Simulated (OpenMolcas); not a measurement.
**Ra: CASSCF and CASPT2 terms and fine-structure levels**

Wanted: the level scheme of Ra from active-space wave functions, then second-order correlation under several settings.

Program: OpenMolcas 26.06. Level of theory: state-averaged CASSCF and CASPT2, spin-orbit coupling by RASSI with atomic mean-field integrals. These are calculated values, not measurements, unless marked.

**1. Starting point**

* Species: Ra (radium, Z = 88, 88 electrons)
* Basis: ANO-RCC [12s11p8d5f2g], 138 functions
* Scalar Hamiltonian: DKH2, point nucleus
* Inactive shells: 1s 2s 2p 3s 3p 3d 4s 4p 4d 4f 5s 5p 5d 6s 6p
* Active space: 2 electrons in 9 orbitals (6d 7s 7p)
* Some configurations of this space: 6d², 6d 7p, 7p²
* Orbitals: optimised for each spin and parity, averaged over the low roots

The outer shells:

6d2
```
6d [↑ ][↑ ][  ][  ][  ]
```

6d 7p
```
6d [↑ ][  ][  ][  ][  ]
7p [↑ ][  ][  ]
```

7p2
```
7p [↑ ][↑ ][  ]
```

Each step is its own input file, run in one work folder so that later steps find the files of earlier ones. Labels, J, g values, rates, χT and fits are worked out afterwards by a script from the matrices that RASSI stores.

**2. One- and two-electron integrals**

Contents of a.inp:

```
&GATEWAY
Coord
1

Ra 0.0 0.0 0.0
Basis=ANO-RCC
Group=XYZ
NoMove
AngMom=0.0 0.0 0.0
AMFI
&SEWARD
```

Standard output:

```text
Basis set label: RA.ANO-RCC.........

      Electronic valence basis set:
      ------------------
      Associated Effective Charge  88.000000 au
      Associated Actual Charge     88.000000 au
      Nuclear Model: Point charge

      Shell  nPrim  nBasis  Cartesian Spherical Contaminant
         s      28      12        X
         p      25      11        X
         d      17       8                 X
         f      12       5                 X
         g       2       2                 X
                  Relativistic Douglas-Kroll-Hess integrals:
                    - DKH order of Hamiltonian: 2
                    - DKH order of Properties : 0
                  Atomic mean-field integrals
```

**3. CASSCF: triplets of even parity, 18 roots**

Contents of a.inp:

```
&RASSCF
FileOrb=start.orb
Symmetry=1
Spin=3
nActEl=2 0 0
Inactive=21 22
Ras2=6 3
CIRoot=18 18 1
SDav=18
CIMx=300
Iter=120 100
PrWF=0.3
OrbListing=Nothing
MaxOrb=0
Atom
>>> COPY $Project.JobIph JOB001
```

start.orb holds the contracted functions of the basis, ordered by shell, or the orbitals of the step before.

Standard output, shortened:

```text
[...]
      Number of active orbitals                  9
[...]
      Spin quantum number                      1.0
[...]
      Active orbitals                            6   3
[...]
      Number of CSFs                            18
      Number of root(s) required                18
[...]
      Convergence after  4 iterations
[...]
      Natural orbitals and occupation numbers for root  1
      sym 1:   0.000000   0.000000   1.000000  -0.000000  -0.000000   1.000000
      sym 2:   0.000000   0.000000   0.000000
      Natural orbitals and occupation numbers for root  2
      sym 1:   0.000000   1.000000   0.000000   0.000000   0.000000   1.000000
      sym 2:   0.000000   0.000000   0.000000
      Natural orbitals and occupation numbers for root  3
      sym 1:   0.000000   0.000000  -0.000000   0.000000   1.000000   1.000000
      sym 2:   0.000000   0.000000   0.000000
::    RASSCF root number  1 Total energy: -24947.71590056
::    RASSCF root number  2 Total energy: -24947.71590056
[...]
::    RASSCF root number 15 Total energy: -24947.64227177
::    RASSCF root number 16 Total energy: -24947.60171376
::    RASSCF root number 17 Total energy: -24947.60171376
::    RASSCF root number 18 Total energy: -24947.60171376
```

**4. CASSCF: singlets of even parity, 21 roots**

Contents of a.inp:

```
&RASSCF
FileOrb=start.orb
Symmetry=1
Spin=1
nActEl=2 0 0
Inactive=21 22
Ras2=6 3
CIRoot=21 21 1
SDav=27
CIMx=300
Iter=120 100
PrWF=0.3
OrbListing=Nothing
MaxOrb=0
Atom
>>> COPY $Project.JobIph JOB002
```

Standard output, shortened:

```text
[...]
      Number of active orbitals                  9
[...]
      Spin quantum number                      0.0
[...]
      Active orbitals                            6   3
[...]
      Number of CSFs                            27
      Number of root(s) required                21
[...]
      Convergence after 10 iterations
[...]
      Natural orbitals and occupation numbers for root  1
      sym 1:   0.004562   0.004562   0.004562   0.004562   0.004562   1.863788
      sym 2:   0.037800   0.037800   0.037800
      Natural orbitals and occupation numbers for root  2
      sym 1:   0.004802   0.025329   0.989079   0.024145   0.008073   0.704154
      sym 2:   0.162044   0.030723   0.051650
      Natural orbitals and occupation numbers for root  3
      sym 1:   0.902265   0.002336   0.000282   0.016651   0.021271   0.812777
      sym 2:   0.136083   0.001807   0.106526
::    RASSCF root number  1 Total energy: -24947.78738287
::    RASSCF root number  2 Total energy: -24947.70613218
[...]
::    RASSCF root number 18 Total energy: -24947.61718356
::    RASSCF root number 19 Total energy: -24947.61718356
::    RASSCF root number 20 Total energy: -24947.61718356
::    RASSCF root number 21 Total energy: -24947.61718356
```

**5. CASSCF: triplets of odd parity, 18 roots**

Contents of a.inp:

```
&RASSCF
FileOrb=start.orb
Symmetry=2
Spin=3
nActEl=2 0 0
Inactive=21 22
Ras2=6 3
CIRoot=18 18 1
SDav=18
CIMx=300
Iter=120 100
PrWF=0.3
OrbListing=Nothing
MaxOrb=0
Atom
>>> COPY $Project.JobIph JOB003
```

Standard output, shortened:

```text
[...]
      Number of active orbitals                  9
[...]
      Spin quantum number                      1.0
[...]
      Active orbitals                            6   3
[...]
      Number of CSFs                            18
      Number of root(s) required                18
[...]
      Convergence after 15 iterations
[...]
      Natural orbitals and occupation numbers for root  1
      sym 1:  -0.000000   0.005514  -0.000000  -0.000000   0.005514   0.988972
      sym 2:   0.005514   0.005514   0.988972
      Natural orbitals and occupation numbers for root  2
      sym 1:  -0.000000   0.005514  -0.000000   0.005514  -0.000000   0.988972
      sym 2:   0.005514   0.988972   0.005514
      Natural orbitals and occupation numbers for root  3
      sym 1:   0.000000  -0.000000  -0.000000   0.005514   0.005514   0.988972
      sym 2:   0.988972   0.005514   0.005514
::    RASSCF root number  1 Total energy: -24947.72656472
::    RASSCF root number  2 Total energy: -24947.72656472
[...]
::    RASSCF root number 15 Total energy: -24947.63983375
::    RASSCF root number 16 Total energy: -24947.63402640
::    RASSCF root number 17 Total energy: -24947.63402640
::    RASSCF root number 18 Total energy: -24947.63402640
```

**6. Reference wave functions, singlets of odd parity, 15 roots**

Contents of a.inp:

```
&RASSCF
FileOrb=start.orb
Symmetry=2
Spin=1
nActEl=2 0 0
Inactive=21 22
Ras2=6 3
CIRoot=15 15 1
SDav=18
CIMx=300
Iter=120 100
PrWF=0.3
OrbListing=Nothing
MaxOrb=0
Atom
>>> COPY $Project.JobIph JOB004
```

Standard output, shortened:

```text
[...]
      Number of active orbitals                  9
[...]
      Spin quantum number                      0.0
[...]
      Active orbitals                            6   3
[...]
      Number of CSFs                            18
      Number of root(s) required                15
[...]
      Convergence after 15 iterations
[...]
      Natural orbitals and occupation numbers for root  1
      sym 1:   0.048574   0.048574  -0.000000  -0.000000  -0.000000   0.902852
      sym 2:   0.048574   0.902852   0.048574
      Natural orbitals and occupation numbers for root  2
      sym 1:  -0.000000   0.048574   0.000000  -0.000000   0.048574   0.902852
      sym 2:   0.048574   0.048574   0.902852
      Natural orbitals and occupation numbers for root  3
      sym 1:   0.048574   0.000000   0.000000  -0.000000   0.048574   0.902852
      sym 2:   0.902852   0.048574   0.048574
::    RASSCF root number  1 Total energy: -24947.69603474
::    RASSCF root number  2 Total energy: -24947.69603474
[...]
::    RASSCF root number 12 Total energy: -24947.62043794
::    RASSCF root number 13 Total energy: -24947.62043794
::    RASSCF root number 14 Total energy: -24947.62043794
::    RASSCF root number 15 Total energy: -24947.62043794
```

**7. State interaction with spin-orbit coupling**

Contents of a.inp:

```
&RASSI
NrOfJobIphs=4 18 21 18 15
1 2 3 4 5 6 7 8 9 10 11 12 13 14 15 16 17 18
1 2 3 4 5 6 7 8 9 10 11 12 13 14 15 16 17 18 19 20 21
1 2 3 4 5 6 7 8 9 10 11 12 13 14 15 16 17 18
1 2 3 4 5 6 7 8 9 10 11 12 13 14 15
IphNames
JOB001
JOB002
JOB003
JOB004
EJob
SpinOrbit
DIPRint=1.0
SOCoupling=1000.0
Subsets=2
MEES
Property=10
'ANGMOM' 1 'ANGMOM' 2 'ANGMOM' 3 'MLTPL  1' 1 'MLTPL  1' 2 'MLTPL  1' 3
'AMFI' 1 'AMFI' 2 'AMFI' 3 'MLTPL  2' 6
SOProperty=3
'ANGMOM' 1 'ANGMOM' 2 'ANGMOM' 3
```

Standard output:

```text
SPIN-FREE ENERGIES:
  (Shifted by EMIN (a.u.) =     -24947.7873828666)

 SF State       Relative EMIN(au)   Rel lowest level(eV)    D:o, cm**(-1)      L_eff

    19             0.0000000000        0.0000000000              0.0000         0.0
    40             0.0608181448        1.6549460290          13348.0399         1.0
    41             0.0608181448        1.6549460290          13348.0399         1.0
    42             0.0608181448        1.6549460290          13348.0399         1.0
     5             0.0714823101        1.9451327495          15688.5537         2.0
     1             0.0714823101        1.9451327495          15688.5537         2.0
     2             0.0714823101        1.9451327495          15688.5537         2.0
     3             0.0714823101        1.9451327495          15688.5537         2.0
     4             0.0714823101        1.9451327495          15688.5537         2.0
    20             0.0812506838        2.2109437385          17832.4639         2.0
    21             0.0812506838        2.2109437385          17832.4639         2.0
    22             0.0812506838        2.2109437385          17832.4639         2.0
    23             0.0812506838        2.2109437385          17832.4639         2.0
    24             0.0812506838        2.2109437385          17832.4639         2.0
    58             0.0913481279        2.4857091913          20048.5967         1.0
    59             0.0913481279        2.4857091913          20048.5967         1.0
    60             0.0913481279        2.4857091913          20048.5967         1.0
    43             0.1338634269        3.6426094149          29379.6263         3.0
    44             0.1338634269        3.6426094149          29379.6263         3.0
    45             0.1338634269        3.6426094149          29379.6263         3.0
    46             0.1338634269        3.6426094149          29379.6263         3.0
    47             0.1338634269        3.6426094149          29379.6263         3.0
    48             0.1338634269        3.6426094149          29379.6263         3.0
    49             0.1338634269        3.6426094149          29379.6263         3.0
    61             0.1362215498        3.7067772056          29897.1744         2.0
    62             0.1362215498        3.7067772056          29897.1744         2.0
    63             0.1362215498        3.7067772056          29897.1744         2.0
    64             0.1362215498        3.7067772056          29897.1744         2.0
    65             0.1362215498        3.7067772056          29897.1744         2.0
     7             0.1409963915        3.8367072682          30945.1310         1.0
     8             0.1409963915        3.8367072682          30945.1310         1.0
     6             0.1409963915        3.8367072682          30945.1310         1.0
    25             0.1436457807        3.9088008211          31526.6048         2.0
    26             0.1436457807        3.9088008211          31526.6048         2.0
    27             0.1436457807        3.9088008211          31526.6048         2.0
    28             0.1436457807        3.9088008211          31526.6048         2.0
    29             0.1436457807        3.9088008211          31526.6048         2.0
     9             0.1451110972        3.9486741150          31848.2046         3.0
    10             0.1451110972        3.9486741150          31848.2046         3.0
    11             0.1451110972        3.9486741150          31848.2046         3.0
Eigenvalues of complex Hamiltonian:
   -----------------------------------
  (Shifted by EMIN (a.u.) =     -24947.7873828666)

 SO State       Relative EMIN(au)   Rel lowest level(eV)    D:o, cm**(-1)     J-value

     1            -0.0000600986        0.0000000000              0.0000         0.0
     2             0.0557476323        1.5186057202          12248.3812        -0.0
     3             0.0580621861        1.5815879383          12756.3670         0.6
     4             0.0580621861        1.5815879383          12756.3670         1.0
     5             0.0580621861        1.5815879387          12756.3670         0.6
     6             0.0633485764        1.7254379456          13916.5956         1.0
     7             0.0633485764        1.7254379456          13916.5956         1.8
     8             0.0633485764        1.7254379457          13916.5956         1.3
     9             0.0633485764        1.7254379451          13916.5956         1.8
    10             0.0633485764        1.7254379451          13916.5956         1.8
    11             0.0680729094        1.8539935954          14953.4668         0.8
    12             0.0680729094        1.8539935954          14953.4668         0.8
    13             0.0680729094        1.8539935954          14953.4668         0.7
    14             0.0698194750        1.9015200659          15336.7936         1.3
    15             0.0698194750        1.9015200659          15336.7936         1.7
    16             0.0698194750        1.9015200659          15336.7936         1.6
    17             0.0698194750        1.9015200659          15336.7936         1.4
    18             0.0698194750        1.9015200659          15336.7936         1.8
    19             0.0737552439        2.0086177947          16200.5951         2.9
    20             0.0737552439        2.0086177947          16200.5951         2.7
    21             0.0737552439        2.0086177947          16200.5951         2.1
    22             0.0737552439        2.0086177947          16200.5951         2.6
    23             0.0737552439        2.0086177947          16200.5951         1.9
    24             0.0737552439        2.0086177947          16200.5951         2.1
    25             0.0737552439        2.0086177947          16200.5951         2.2
    26             0.0817095626        2.2250658332          17946.3662         1.8
    27             0.0817095626        2.2250658332          17946.3662         1.8
    28             0.0817095626        2.2250658332          17946.3662         1.7
    29             0.0817095626        2.2250658332          17946.3662         1.1
    30             0.0817095626        2.2250658333          17946.3662         1.2
    31             0.0914729832        2.4907420427          20089.1894         0.6
    32             0.0914729832        2.4907420427          20089.1894         1.0
    33             0.0914729832        2.4907420427          20089.1894         0.7
    34             0.1254068514        3.4141296377          27536.8126         1.3
    35             0.1254068514        3.4141296378          27536.8126         1.8
    36             0.1254068514        3.4141296378          27536.8126         1.0
    37             0.1254068515        3.4141296382          27536.8126         1.8
    38             0.1254068515        3.4141296382          27536.8126         1.8
    39             0.1318809375        3.5902984953          28957.7103         0.0
    40             0.1319483195        3.5921320520          28972.4989         2.6
    41             0.1319483195        3.5921320520          28972.4989         1.5
Weights of the five most important spin-orbit-free states for each spin-orbit state.

 SO State  Total energy (au)           Spin-free states, spin, and weights
 -------------------------------------------------------------------------------------------------------
    1        -0.000060      19 0.0  0.9996   17 1.0  0.0001   18 1.0  0.0001   16 1.0  0.0001    7 1.0  0.0001
    2         0.055748      42 1.0  0.3333   41 1.0  0.3333   40 1.0  0.3333   57 1.0  0.0000   55 1.0  0.0000
    3         0.058062      42 1.0  0.4964   41 1.0  0.4785   40 1.0  0.0185   58 0.0  0.0052   59 0.0  0.0014
    4         0.058062      42 1.0  0.4958   40 1.0  0.4787   41 1.0  0.0188   59 0.0  0.0052   58 0.0  0.0014
    5         0.058062      40 1.0  0.4962   41 1.0  0.4960   60 0.0  0.0066   42 1.0  0.0012   59 0.0  0.0000
    6         0.063349      42 1.0  0.4979   40 1.0  0.4726   41 1.0  0.0295   63 0.0  0.0000   57 1.0  0.0000
    7         0.063349      42 1.0  0.5003   41 1.0  0.4714   40 1.0  0.0282   62 0.0  0.0000   57 1.0  0.0000
    8         0.063349      42 1.0  0.6651   41 1.0  0.1687   40 1.0  0.1662   61 0.0  0.0000   57 1.0  0.0000
    9         0.063349      40 1.0  0.5001   41 1.0  0.4988   42 1.0  0.0010   65 0.0  0.0000   64 0.0  0.0000
   10         0.063349      40 1.0  0.4994   41 1.0  0.4982   42 1.0  0.0024   64 0.0  0.0000   65 0.0  0.0000
   11         0.068073       2 1.0  0.3587    3 1.0  0.2622    4 1.0  0.2138    1 1.0  0.1134    5 1.0  0.0518
   12         0.068073       1 1.0  0.2736    5 1.0  0.2599    4 1.0  0.2019    2 1.0  0.1821    3 1.0  0.0825
```

Time for these steps: 76 s (1 thread, shared host).

Spin-free terms, from the roots grouped by L:

```csv
configuration,term,E (cm⁻¹)
7s²,¹S,0.0
7s 7p,³P°,13348
6d 7s,³D,15689
6d 7s,¹D,17832
7s 7p,¹P°,20049
6d 7p,³F°,29380
6d 7p,¹D°,29897
7p²,³P,30945
6d²,¹D,31527
6d²,³F,31848
6d 7p,³D°,32383
6d²,¹S,33508
6d 7p,³P°,33658
```

Levels with spin-orbit coupling, from the RASSI matrices grouped by J:

| Configuration | Term | J | E (cm⁻¹) | g | Leading % |
| --- | --- | --- | --- | --- | --- |
| 7s² | ¹S | 0 | 0.0 |  | 100 |
| 7s 7p | ³P° | 0 | 12248 |  | 100 |
| 7s 7p | ³P° | 1 | 12756 | 1.498 | 99 |
| 7s 7p | ³P° | 2 | 13917 | 1.501 | 100 |
| 6d 7s | ³D | 1 | 14953 | 0.499 | 100 |
| 6d 7s | ³D | 2 | 15337 | 1.160 | 96 |
| 6d 7s | ³D | 3 | 16201 | 1.334 | 100 |
| 6d 7s | ¹D | 2 | 17946 | 1.008 | 95 |
| 7s 7p | ¹P° | 1 | 20089 | 1.003 | 99 |
| 6d 7p | ³F° | 2 | 27537 | 0.704 | 89 |
| 7p² | ³P | 0 | 28958 |  | 84 |
| 6d 7p | ³F° | 3 | 28972 | 1.084 | 100 |
| 6d 7p | ¹D° | 2 | 29953 | 0.981 | 84 |
| 6d² | ¹D | 2 | 30226 | 0.978 | 40 |
| 7p² | ³P | 1 | 30384 | 1.501 | 100 |
| 6d 7p | ³F° | 4 | 30587 | 1.251 | 100 |
| 6d² | ³F | 2 | 31102 | 1.009 | 54 |
| 6d 7p | ³D° | 1 | 31320 | 0.508 | 99 |
| 6d² | ³F | 3 | 31612 | 1.084 | 100 |
| 6d 7p | ³D° | 2 | 32065 | 1.178 | 93 |
| 6d² | ³F | 4 | 32562 | 1.248 | 99 |
| 6d² | ¹D | 2 | 32594 | 1.180 | 53 |
| 6d 7p | ³D° | 3 | 33012 | 1.324 | 97 |
| 6d 7p | ³P° | 0 | 33275 |  | 100 |
| 6d 7p | ³P° | 1 | 33500 | 1.492 | 99 |
| 6d 7p | ³P° | 2 | 34066 | 1.471 | 93 |
| 6d² | ¹S | 0 | 34324 |  | 84 |

The table of levels holds 27 of 32 computed; the rest, higher up, is left out.

Orbitals of the lowest block:

```csv
shell,space,energy (hartree),mean occupation,⟨r²⟩ (bohr²)
1s,inactive,-3829.3251,2.000,0.000267
2s,inactive,-710.8679,2.000,0.00437
2p,inactive,-604.1173,6.000,0.00381
3s,inactive,-179.3319,2.000,0.0284
3p,inactive,-148.7129,6.000,0.0298
3d,inactive,-118.1039,10.000,0.0250
4s,inactive,-45.5946,2.000,0.133
4p,inactive,-35.3462,6.000,0.152
4d,inactive,-23.6644,10.000,0.169
4f,inactive,-11.1906,14.000,0.176
5s,inactive,-9.9734,2.000,0.609
5p,inactive,-6.7914,6.000,0.764
5d,inactive,-2.9801,10.000,1.13
6s,inactive,-1.5993,2.000,3.30
6p,inactive,-0.7946,6.000,4.94
6d,RAS2,,1.473,26.3
7s,RAS2,,0.288,30.1
7p,RAS2,,0.239,40.2
```

Transitions at CASSCF energies (vacuum wavelengths; branching counts decays inside the model space alone):

```csv
upper,lower,type,λ (nm),A (s-1),branching %
7s 7p ¹P°₁,7s² ¹S₀,E1,497.8,2.05e+08,100.0
6d 7p ³P°₂,6d 7s ³D₂,E1,533.9,3.38e+07,24.2
6d² ¹D₂,7s 7p ³P°₂,E1,535.4,3.45e+07,60.1
6d 7p ³P°₁,6d 7s ³D₁,E1,539.2,4.98e+07,34.0
6d 7p ³P°₀,6d 7s ³D₁,E1,545.8,1.49e+08,100.0
6d 7p ³P°₁,6d 7s ³D₂,E1,550.6,9.34e+07,63.8
7p² ³P₁,7s 7p ³P°₀,E1,551.4,3.93e+07,38.2
6d 7p ³P°₂,6d 7s ³D₃,E1,559.7,9.38e+07,67.0
6d 7p ³D°₃,6d 7s ³D₂,E1,565.8,1.39e+07,16.2
7p² ³P₁,7s 7p ³P°₁,E1,567.3,2.70e+07,26.2
6d² ³F₂,7s 7p ³P°₂,E1,581.9,2.66e+07,67.7
6d 7p ³D°₃,6d 7s ³D₃,E1,594.8,7.17e+07,83.7
6d 7p ³D°₂,6d 7s ³D₂,E1,597.8,3.51e+07,44.1
7p² ³P₁,7s 7p ³P°₂,E1,607.2,3.67e+07,35.6
6d 7p ³D°₁,6d 7s ³D₁,E1,611,5.18e+07,66.8
7p² ³P₀,7s 7p ³P°₁,E1,617.2,7.97e+07,98.7
6d 7p ³D°₁,6d 7s ³D₂,E1,625.6,2.47e+07,31.8
6d 7p ³D°₂,6d 7s ³D₃,E1,630.3,2.70e+07,33.9
6d 7p ³F°₄,6d 7s ³D₃,E1,695.1,5.39e+07,100.0
6d 7p ³F°₃,6d 7s ³D₂,E1,733.4,3.77e+07,85.8
6d 7p ³F°₂,6d 7s ³D₁,E1,794.7,2.50e+07,69.7
6d 7p ¹D°₂,6d 7s ¹D₂,E1,832.8,3.98e+07,71.0
```

[end of part 1 of 3]

Time and hardware: 3 timed runs behind this took 76 s to 2.2 min of wall time each, on one thread (processor not recorded).
